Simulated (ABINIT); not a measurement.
Input of an ABINIT 10.8.3 (patched build) run:

Contents of run.abi:

```
# Datasets: ground state, then fixed potential
ndtset 2

# Pseudopotentials
pp_dirpath "./"
pseudos "Rh.upf, Ru.upf"

# Structure
acell 3*1.0 Angstrom
rprim
     2.7094150211     0.0000000000     0.0000000000
    -1.3547075106     2.3464222377     0.0000000000
     0.0000000000     0.0000000000     4.2983681000
ntypat 2
znucl 45 44
natom 2
typat 1 2
xcart
     1.3547075107     0.7821407458     0.0000000000
     0.0000000000     0.0000000000     2.1491840500 Angstrom

# Plane-wave basis
ecut 44.0

# Exchange and correlation
ixc -116133

# Bands and occupations
occopt 3
tsmear 0.05 eV

# SCF cycle
nstep 100

# Output
iomode 3
prtwf 0
prteig 0
prtebands 0
enunit 1
prtden1 1
prtvha1 1
prtvclmb1 1
prtpot1 1
prtelf1 1

# Dataset 1
kptopt1 1
ngkpt1 11 11 6
nshiftk1 1
shiftk1 0.0 0.0 0.0
nband1 21
tolvrs1 1.0e-10

# Dataset 2: bands along G-M-K-G-A-L-H-A
iscf2 -2
getden2 1
nband2 27
nbdbuf2 4
tolwfr2 1.0e-11
kptopt2 -7
ndivsm2 8
prteig2 1
kptbounds2
     0.0000000000     0.0000000000     0.0000000000
     0.5000000000     0.0000000000     0.0000000000
     0.3333333333     0.3333333333     0.0000000000
     0.0000000000     0.0000000000     0.0000000000
     0.0000000000     0.0000000000     0.5000000000
     0.5000000000     0.0000000000     0.5000000000
     0.3333333333     0.3333333333     0.5000000000
     0.0000000000     0.0000000000     0.5000000000
```

Potentials or basis: PseudoDojo NC SR PBEsol v0.4.1 standard.

Run with:

```console
$ abinit run.abi > log 2>&1
```

Question: Estimate the pressure.

Answer: -5.4 GPa.

Question: Estimate the band gap on the k mesh.

Answer: None (metal or under the smearing width).

Stress tensor (GPa, compression positive):
```
-5.39  0.00  0.00
 0.00 -5.39  0.00
 0.00  0.00 -5.52
```

Time and hardware: the PBEsol band structure behind this (2 atoms in its input) took 3.7 min on one thread of Arm Neoverse V1. The host was shared with other jobs.
